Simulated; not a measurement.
# CsGd3S: a trial structure relaxed, part 2 of 2

The task: take a trial cell of CsGd3S to zero force and stress.

DFT PBE, scalar-relativistic, plane waves, PAW.

## Step 4: Final relaxation

The end of the coarse run is made exact in the group found at a tolerance of 0.06 Å and reduced to its primitive cell.

Input file input.yaml:

```yaml
crystal:
  lattice:
    - [5.6022329356, 0.0, 0.0]
    - [0.0, 5.6022329356, 0.0]
    - [0.0, 0.0, 5.6022329356]
  atoms:
    - { symbol: Cs, position: [0.0, 0.0, 0.0], spin: 0.19 }
    - { symbol: Gd, position: [0.0, 0.5, 0.5], spin: 7.83 }
    - { symbol: Gd, position: [0.5, 0.5, 0.0], spin: 7.83 }
    - { symbol: Gd, position: [0.5, 0.0, 0.5], spin: 7.83 }
    - { symbol: S, position: [0.5, 0.5, 0.5] }
basis:
  ecutwfc: 420
kpoints:
  mp_grid: { grid: [8, 8, 8] }
hamiltonian:
  xc: pbe
scf:
  occupations: { method: gaussian, width: 0.1 }
output:
  forces: true
  stress: true
  eigenvalues: true
  populations: true
magnetization:
  spin_polarized: true
relax:
  adjacent_minimum: "off"
  f_tol: 0.01
  max_steps: 80
  cell: { stress_tol: 0.05 }
```

Run with:

```sh
dft run input.yaml --threads 1 --pin off --max-ram 2560MiB --backend cpu --events-out ev --progress --plain --runs-dir out
```

Standard output, cut to the lines that bear on the results:

```text
Warning: where an SCF of this run starts from atoms to list the orders of its open shells, Gd (sites 1, 2, 3, from 0) starts with 6.64 μB on its 4f shell and 0.64 μB on its 5d shell, in the place of the 7.83 μB that the deck gives it: its open shells can hold no more by Hund's first rule. [...]
Warning: RAYON_NUM_THREADS=1 ignored (pool sized by the plan → 1); use --threads N
Gd: projections on atomic orbitals take those of the free atom [Kr 4d10] 4f7 5s2 5p6 5d1 6s2, of charge +0.00 (hamiltonian.pseudopotentials.projection_atoms); the dataset's partial waves leave at most 2.5e-4 of an orbital's norm unspanned inside its sphere
[...]
Pseudopotentials: kind: paw
Pseudopotential: Cs, paw, valence charge 9, recommended cutoff 420 eV (normal), Cs.paw
Pseudopotential: Gd, paw, valence charge 18, recommended cutoff 420 eV (normal), Gd.paw
Pseudopotential: S, paw, valence charge 6, recommended cutoff 420 eV (normal), S.paw
Functional definition: PBE
[...]
Crystal: 5 atoms, lattice volume = 175.826 Å³
[...]
       -0.000000       0.000000       0.001293
  P = ⅓ Tr σ = 0.0013 GPa (0.013 kbar)
--- Band table (eV; the first three rows and the last of 70) ---
[...]
--- Relaxed structure (3 steps of the walk, 3 accepted, 1 SCFs on fresh bases) ---
  F+E_penalty+E_count = -34570.87339657 eV   max|allowed force component| = 1.593e-29 eV/Å   (the final SCF, on the basis selected at the relaxed cell)
  cell:  # Å, volume = 177.2228 Å³
    - [5.617027240616216, 6.419766481290786e-35, 3.209883240645393e-35]
    - [6.419766481290786e-35, 5.617027240616216, 0.0]
    - [3.209883240645393e-35, 0.0, 5.617027240616216]
  atoms:
    - { symbol: Cs, position: [-1.7045707936063362e-35, 1.1011670568083862e-36, 1.0205938574970844e-36] }
    - { symbol: Gd, position: [3.0080661064655845e-36, 0.5, 0.5] }
    - { symbol: Gd, position: [0.5, 0.5, -1.1280247898819288e-36] }
    - { symbol: Gd, position: [0.5, -8.684000365711336e-37, 0.5] }
    - { symbol: S, position: [0.5, 0.5, 0.5] }
--- Löwdin populations: 5 sites ---
  site symbol       q [e]    m [muB]
     0     Cs      8.5294     0.1132
     1     Gd     17.9507     7.9081
     2     Gd     17.9507     7.9081
     3     Gd     17.9507     7.9081
     4      S      6.1944    -0.0348
  spilling = 0.006146 (of n_electrons = 69.000000)
```

Wall time 1.8 min (1 thread of Intel Xeon 6975P-C (Granite Rapids), shared host); peak memory 0.86 GiB.

Relaxation path:

```csv
step,E - E(step 1) (eV/cell),largest force component (eV/Å),pressure (GPa),volume (Å³)
1,0.0000,0.0000,0.19,175.83
2,-0.0006,0.0000,0.07,176.69
3,-0.0007,0.0000,0.00,177.22
4,-0.0008,0.0000,0.00,177.22
```

Step 1 is the start. Step 4 repeats the geometry before it on a plane-wave basis chosen anew for that cell, so its energy need not be comparable with the rows above.

|  | before | after | change |
| --- | --- | --- | --- |
| a (Å) | 5.602 | 5.617 | +0.3 % |
| b (Å) | 5.602 | 5.617 | +0.3 % |
| c (Å) | 5.602 | 5.617 | +0.3 % |
| volume (Å³/atom) | 35.17 | 35.44 | +0.8 % |
| shortest distance (Å) | 2.801 | 2.809 | +0.3 % |
| space group (0.01 Å) | Pm-3m | Pm-3m | same |

Forces and stress were held to the start's 48 operations: a distortion of lower symmetry was not tested.

By site:

```
atom  moment in the atom's sphere (μB)  Löwdin electrons
 Cs1                              0.17              8.53
 Gd2                              7.11             17.95
 Gd3                              7.11             17.95
 Gd4                              7.11             17.95
  S5                              0.03              6.19
```

The Löwdin counts miss 0.42 of the 69 electrons, which the atomic orbitals do not span, so they are no charges.

## Step 5: Variant: mp_grid.grid [4, 4, 4], n_extra_bands 32, preconditioner kerker_dos

Edit input.yaml of step 4 so:

```diff
@@ -14,3 +14,3 @@
 kpoints:
-  mp_grid: { grid: [8, 8, 8] }
+  mp_grid: { grid: [4, 4, 4] }
 hamiltonian:
@@ -19,7 +19,8 @@
   occupations: { method: gaussian, width: 0.1 }
+  n_extra_bands: 32
+  mixing: { preconditioner: kerker_dos }
 output:
   forces: true
+  eigenvalues: true
   stress: true
-  eigenvalues: true
-  populations: true
 magnetization:
```

Run with:

```sh
dft run input.yaml --threads 1 --pin off --max-ram 2560MiB --backend cpu --events-out ev --progress --plain --runs-dir out
```

Standard output:

```text
Warning: where an SCF of this run starts from atoms to list the orders of its open shells, Gd (sites 1, 2, 3, from 0) starts with 6.64 μB on its 4f shell and 0.64 μB on its 5d shell, in the place of the 7.83 μB that the deck gives it: its open shells can hold no more by Hund's first rule. To start from spheres of the given moment, type scf.initial_density.shell_occupations: []
Warning: RAYON_NUM_THREADS=1 ignored (pool sized by the plan → 1); use --threads N
The last accepted step is kept in <dir> (removed where the run ends without a failure and the disk answers)
scf.n_extra_bands = 32 over 35 filled bands (N_el = 69.0): the run solves 67 bands
[... 10 set-up lines as earlier in the session ...]
Crystal: 5 atoms, lattice volume = 175.826 Å³
Basis set: ecut = 420 eV, 3407 PW (Γ), exchange–correlation on 80×80×80 points (8 copies of the dense FFT grid, shifted against one another)
Bands: 67, of which v1, the nominal top of the filled ones, is band 35 counted from 1 (34 counted from 0)
[... 1 set-up line as earlier in the session ...]
Space group: Pm-3m (ITA 221), of the structure as read, at distance tolerance 5.6e-5 Å
Magnetic group: BNS 221.92 (UNI 1594), of the structure as read, at distance tolerance 5.6e-5 Å
k-points: 10 of 64
[... 8 set-up lines as earlier in the session ...]
Starting moments: Σ|m| = 23.68 μB on 4 of 5 sites
[... 2 set-up lines as earlier in the session ...]
spin=Collinear: DOS-adaptive Kerker preconditioning applied to the charge; magnetization (m = ρ↑ − ρ↓) channel mixes plain (no charge-response kernel on spin).
SCF iter   1: F=—  HF=-34571.079091 eV  |F-HF|=—  |Δ(HF+E_count)|=         —  Δρ=1.61e-2 (↑1.61e-2 ↓1.56e-2)  dr2=2.17e0  dr2_m=2.40e-1  M=22.211 μB ∫|m|=22.232 μB  β_m=0.30  ethr=3.10e-3  ⟨swp⟩=6.2  Hψ=5994  notcnv=0  defer=44
Mixer restart at iter 1: flushing history
SCF iter   2: F=—  HF=-34570.984794 eV  |F-HF|=—  |Δ(HF+E_count)|=   9.43e-2  Δρ=1.47e-2 (↑1.16e-2 ↓1.47e-2)  dr2=1.86e0  dr2_m=1.51e-1  M=22.319 μB ∫|m|=22.339 μB  β_m=0.65  ethr=3.10e-3  ⟨swp⟩=1.5  Hψ=1666  notcnv=0  defer=70
SCF iter   3: F=—  HF=-34571.088358 eV  |F-HF|=—  |Δ(HF+E_count)|=   1.04e-1  Δρ=8.61e-3 (↑5.24e-3 ↓8.61e-3)  dr2=9.72e-1  dr2_m=3.55e-2  M=22.744 μB ∫|m|=22.771 μB  β_m=0.70  ethr=2.70e-3  ⟨swp⟩=2.2  Hψ=1847  notcnv=0  defer=257
SCF iter   4: F=—  HF=-34570.991535 eV  |F-HF|=—  |Δ(HF+E_count)|=   9.68e-2  Δρ=6.88e-3 (↑5.09e-3 ↓6.88e-3)  dr2=6.43e-1  dr2_m=6.82e-3  M=23.499 μB ∫|m|=23.523 μB  β_m=0.86  ethr=1.41e-3  ⟨swp⟩=2.2  Hψ=1859  notcnv=0  defer=283
SCF iter   5: F=—  HF=-34570.737459 eV  |F-HF|=—  |Δ(HF+E_count)|=   2.54e-1  Δρ=4.08e-3 (↑2.12e-3 ↓4.08e-3)  dr2=6.69e-2  dr2_m=8.03e-3  M=24.352 μB ∫|m|=24.384 μB  β_m=0.93  ethr=9.31e-4  ⟨swp⟩=3.0  Hψ=2640  notcnv=0  defer=284
SCF iter   6: F=—  HF=-34570.836920 eV  |F-HF|=—  |Δ(HF+E_count)|=   9.95e-2  Δρ=2.49e-3 (↑9.85e-4 ↓2.49e-3)  dr2=1.90e-2  dr2_m=3.63e-3  M=24.178 μB ∫|m|=24.209 μB  β_m=0.96  ethr=9.70e-5  ⟨swp⟩=2.8  Hψ=2274  notcnv=0  defer=289
SCF iter   7: F=—  HF=-34570.871229 eV  |F-HF|=—  |Δ(HF+E_count)|=   3.43e-2  Δρ=9.48e-4 (↑5.11e-4 ↓9.48e-4)  dr2=4.30e-3  dr2_m=5.44e-4  M=24.020 μB ∫|m|=24.049 μB  β_m=0.98  ethr=2.75e-5  ⟨swp⟩=2.0  Hψ=2273  notcnv=0  defer=295
SCF iter   8: F=—  HF=-34570.872962 eV  |F-HF|=—  |Δ(HF+E_count)|=   1.73e-3  Δρ=2.90e-4 (↑1.94e-4 ↓2.90e-4)  dr2=7.15e-4  dr2_m=1.73e-5  M=24.022 μB ∫|m|=24.051 μB  β_m=0.99  ethr=6.23e-6  ⟨swp⟩=2.1  Hψ=2134  notcnv=0  defer=296
SCF iter   9: F=—  HF=-34570.873043 eV  |F-HF|=—  |Δ(HF+E_count)|=   8.17e-5  Δρ=8.34e-5 (↑7.52e-5 ↓8.34e-5)  dr2=6.72e-5  dr2_m=9.91e-7  M=24.049 μB ∫|m|=24.078 μB  β_m=1.00  ethr=1.04e-6  ⟨swp⟩=2.2  Hψ=1921  notcnv=0  defer=296
SCF iter  10: F=—  HF=-34570.873104 eV  |F-HF|=—  |Δ(HF+E_count)|=   6.11e-5  Δρ=3.99e-5 (↑2.47e-5 ↓3.99e-5)  dr2=6.49e-6  dr2_m=4.69e-7  M=24.052 μB ∫|m|=24.081 μB  β_m=1.00  ethr=9.74e-8  ⟨swp⟩=2.0  Hψ=1988  notcnv=0  defer=298
SCF iter  11: F=—  HF=-34570.873110 eV  |F-HF|=—  |Δ(HF+E_count)|=   6.14e-6  Δρ=1.37e-5 (↑9.97e-6 ↓1.37e-5)  dr2=9.67e-7  dr2_m=2.64e-8  M=24.055 μB ∫|m|=24.084 μB  β_m=1.00  ethr=9.40e-9  ⟨swp⟩=2.0  Hψ=2131  notcnv=0  defer=296
SCF iter  12: F=—  HF=-34570.873111 eV  |F-HF|=—  |Δ(HF+E_count)|=   2.79e-7  Δρ=6.12e-6 (↑5.80e-6 ↓6.12e-6)  dr2=3.76e-7  dr2_m=4.27e-9  M=24.056 μB ∫|m|=24.085 μB  β_m=0.97  ethr=1.40e-9  ⟨swp⟩=2.5  Hψ=2239  notcnv=0  defer=296
SCF iter  13: F=—  HF=-34570.873111 eV  |F-HF|=—  |Δ(HF+E_count)|=   1.28e-8  Δρ=2.42e-6 (↑1.99e-6 ↓2.42e-6)  dr2=5.91e-8  dr2_m=6.92e-10  M=24.056 μB ∫|m|=24.086 μB  β_m=0.99  ethr=5.44e-10  ⟨swp⟩=2.4  Hψ=1987  notcnv=0  defer=296
SCF iter  14: F=-34570.873111 eV  HF=-34570.873111 eV  |F-HF|=1.77e-8  |Δ(HF+E_count)|=  7.93e-10  Δρ=3.92e-6 (↑9.93e-7 ↓3.92e-6)  dr2=3.16e-8  dr2_m=6.61e-9  M=24.057 μB ∫|m|=24.086 μB  ethr=8.57e-11  ⟨swp⟩=11.2  Hψ=7556  notcnv=0
SCF 1 converged in 14 iterations: F = -34570.873111 eV  dr2 = 3.16e-8
relax step   1: F+E_penalty+E_count = -34570.87311073 eV  Δ(F+E_penalty+E_count) = +0.000e0 eV  max|allowed force component| = 4.423e-29 eV/Å  Δτ_max = 0.0000 Å  P = +0.242 GPa  Ω = 175.826 Å³  (14 SCF iters, dr2 threshold 1.00e-7 eV, accepted)
[... 16 lines left out ...]
relax step   2: F+E_penalty+E_count = -34570.87404688 eV  Δ(F+E_penalty+E_count) = -9.362e-4 eV  max|allowed force component| = 2.882e-29 eV/Å  Δτ_max = 0.0000 Å  P = +0.072 GPa  Ω = 176.911 Å³  energy of the carried Pulay correction = -1.229e-4 eV  (9 SCF iters, dr2 threshold 1.46e-7 eV, accepted)
[... 14 lines left out ...]
relax step   3: F+E_penalty+E_count = -34570.87410012 eV  Δ(F+E_penalty+E_count) = -5.324e-5 eV  max|allowed force component| = 2.214e-29 eV/Å  Δτ_max = 0.0000 Å  P = +0.001 GPa  Ω = 177.379 Å³  energy of the carried Pulay correction = -1.758e-4 eV  (9 SCF iters, dr2 threshold 1.31e-8 eV, accepted)
[... 12 lines left out ...]
relax step   4: F+E_penalty+E_count = -34570.87428276 eV  Δ(F+E_penalty+E_count) = -1.826e-4 eV  max|allowed force component| = 1.004e-29 eV/Å  Δτ_max = 0.0000 Å  P = +0.001 GPa  Ω = 177.379 Å³  stress off target by 1.27e-3 GPa  SCF on the basis re-selected at this cell (its energy is not comparable with the rows above)  (7 SCF iters)
basis re-selected at this cell: Δ(F+E_penalty+E_count) = -1.826e-4 eV, ΔP = +0.001 GPa vs the last step (what re-selecting the basis moved, of the pressure what is left beyond the Pulay correction that the steps carried, after the strain that the cell walked since its last selection, with what the two solves' SCF thresholds leave and, on support functions, any second-order correction that the steps lacked; it is no measure of the basis error at this ecutwfc). This SCF's stress stands 1.27e-3 GPa from its target on what of the cell is left free (relax.cell.stress_tol is 5.00e-2 GPa) and its largest allowed force component is 1.00e-29 eV/Å (relax.f_tol is 1.00e-2 eV/Å): within both
SCF converged after 7 iterations
Magnetization: 24.0799 μB (46.5400 up, 22.4600 down)
Absolute magnetization: 24.1103 μB (∫|ρ↑−ρ↓|, with the PAW one-centre terms)
Spin contamination: 0.0340 ħ² per cell (⟨S²⟩ above its minimum at these occupations)
Per-site moments (μB) at R_I (Å): [(0.17648652867245268, 1.638864628923345), (7.122810502929835, 1.158852292558472), (7.122810502929833, 1.158852292558472), (7.122810502929835, 1.158852292558472), (0.02840154119420059, 1.158852292558472)]
Free energy (F): -34570.874283 eV
Harris-Foulkes:  -34570.874283 eV  (|F-HF|=2.91e-11)
Internal energy: -34570.823384 eV  (E = F + TS)
E sigma→0 (E₀):  -34570.848834 eV
Entropy (-TS):   -0.050898 eV (-10.180 meV/atom)
Fermi energy:    9.627892 eV
--- Per-component energies (eV) ---
  E_band       = -257.324738
  E_kinetic    = 1451.501390
  E_local      = -7957.794314  (includes V_loc(G=0)·N_el)
  E_nonlocal   = 940.220493
  E_hartree    = 3311.076775
  E_xc         = -967.124008
  E_vxc        = -967.689951  (∫ρ·V_xc dr)
  E_paw        = -25022.103138  (= ΣΔE_a)
  E_vpaw       = -345.716417  (= ΣTr[D̂ρ^β])
  E_aug_tail   = 0.000001  (compensation charges beyond the density's cutoff)
  E_ewald      = -6326.600583
  E_smearing   = -0.050898  (= −TS)
  E_closure    = 0.000000  (closes the sum)
  Σ components = -34570.874283   (vs F -34570.874283, Δ=0.00e0)
--- Forces (eV/Å), atoms counted from 1 ---
  atom   1  Cs    -0.00000000     0.00000000    -0.00000000
  atom   2  Gd     0.00000000    -0.00000000    -0.00000000
  atom   3  Gd     0.00000000     0.00000000    -0.00000000
  atom   4  Gd     0.00000000     0.00000000     0.00000000
  atom   5  S      0.00000000     0.00000000     0.00000000
  max |Σ_I F_I| component: 2.00e-29 eV/Å
--- Stress (GPa, compression-positive) ---
        0.001265       0.000000       0.000000
        0.000000       0.001265       0.000000
        0.000000       0.000000       0.001265
  P = ⅓ Tr σ = 0.0013 GPa (0.013 kbar)
--- Band table (eV; the first three rows and the last of 20) ---
  k-point 0 ↑: bands = ["-35.9928", "-35.9747", "-35.9747", "-13.5740", "-13.5740", "-13.5740", "-13.4526", "-13.4526", "-13.4526", "-13.3708", "-13.3708", "-13.3708", "-12.6023", "-4.4868", "0.4112", "0.4112", "0.4112", "4.4814", "4.4814", "4.4814", "4.6734", "4.6734", "4.6734", "4.6752", "4.6752", "4.6752", "4.6765", "4.7160", "4.7160", "4.7160", "4.7345", "4.7345", "4.7545", "4.7545", "4.7545", "4.7617", "4.7617", "4.7617", "6.0461", "6.0461", "6.0461", "6.3655", "8.0412", "8.0412", "8.2641", "8.2641", "8.2641", "10.8825", "10.8825", "10.8825", "11.3972", "11.3972", "13.0241", "13.1219", "13.1219", "13.1219", "13.2485", "13.5236", "13.5236", "13.5236", "14.0425", "14.0425", "15.2621", "15.2621", "15.2621", "16.6102", "16.6102"]
[... 3 lines left out ...]
--- Relaxed structure (3 steps of the walk, 3 accepted, 1 SCFs on fresh bases) ---
  F+E_penalty+E_count = -34570.87428276 eV   max|allowed force component| = 1.004e-29 eV/Å   (the final SCF, on the basis selected at the relaxed cell)
  cell:  # Å, volume = 177.3791 Å³
    - [5.618677782101683, -5.537048590113302e-34, -6.419766481290786e-35]
    - [-5.537048590113302e-34, 5.618677782101683, -8.024708101613482e-36]
    - [-6.419766481290786e-35, -8.024708101613482e-36, 5.618677782101683]
  atoms:
    - { symbol: Cs, position: [-6.087752834397825e-36, 4.073422852541034e-37, 6.9830106039778846e-37] }
    - { symbol: Gd, position: [-6.087752834394564e-36, 0.5, 0.5] }
    - { symbol: Gd, position: [0.5, 0.5, -7.341113711500052e-37] }
    - { symbol: Gd, position: [0.5, -4.207711517299046e-37, 0.5] }
    - { symbol: S, position: [0.5, 0.5, 0.5] }
```

Run time: 41 s. Hardware: 1 thread of Intel Xeon 6975P-C (Granite Rapids), shared host; peak memory 0.62 GiB.

| run | ending | energy change | pressure (GPa) | gap (eV) | abs. moment (μB) | force (eV/Å) | cycles | time |
| --- | --- | --- | --- | --- | --- | --- | --- | --- |
| step 4 | converged | 0 | 0.0 | 0.00 | 24.03 | 0.00 | - | 1.8 min |
| variant | converged | -0.2 meV/atom | 0.0 | 0.00 | 24.11 | 0.00 | - | 41 s |

Changing the k-point mesh, band count and mixing moves the energy by -0.2 meV/atom, and the absolute moment goes from 24.03 to 24.11 μB and the final volume goes from 177.22 to 177.38 Å³. Sampling errors of the energy have no fixed sign. Cost: 41 s against 1.8 min.

## Step 6: Results

This closing draws on all 2 parts. Changes of volume or cell count from the first structure of part 1.

| quantity | value |
| --- | --- |
| symmetry at the end (tolerance 0.05 Å) | space group Pm-3m (No. 221) |
| conventional cell | a = 5.617 Å, b = 5.617 Å, c = 5.617 Å, α = 90.00°, β = 90.00°, γ = 90.00° |
| volume | 35.44 Å³/atom |
| energy over the elements | -0.27 eV/atom |
| gap on the mesh | none (metal) |
| total moment | 24.00 μB/cell |

What this shows: The space group Pm-3m (No. 221) is kept, and the volume per atom grows by 27.2 % from the first guess. A negative formation energy is needed for stability but isn't enough; other structures and compounds were not set against it here. No finished test with a distortion of lower symmetry is shown, so the end may be a saddle point. Spin-orbit coupling is left out for Gd. The open f shell has no Hubbard U here, which places its levels poorly. Other magnetic orders were not searched.
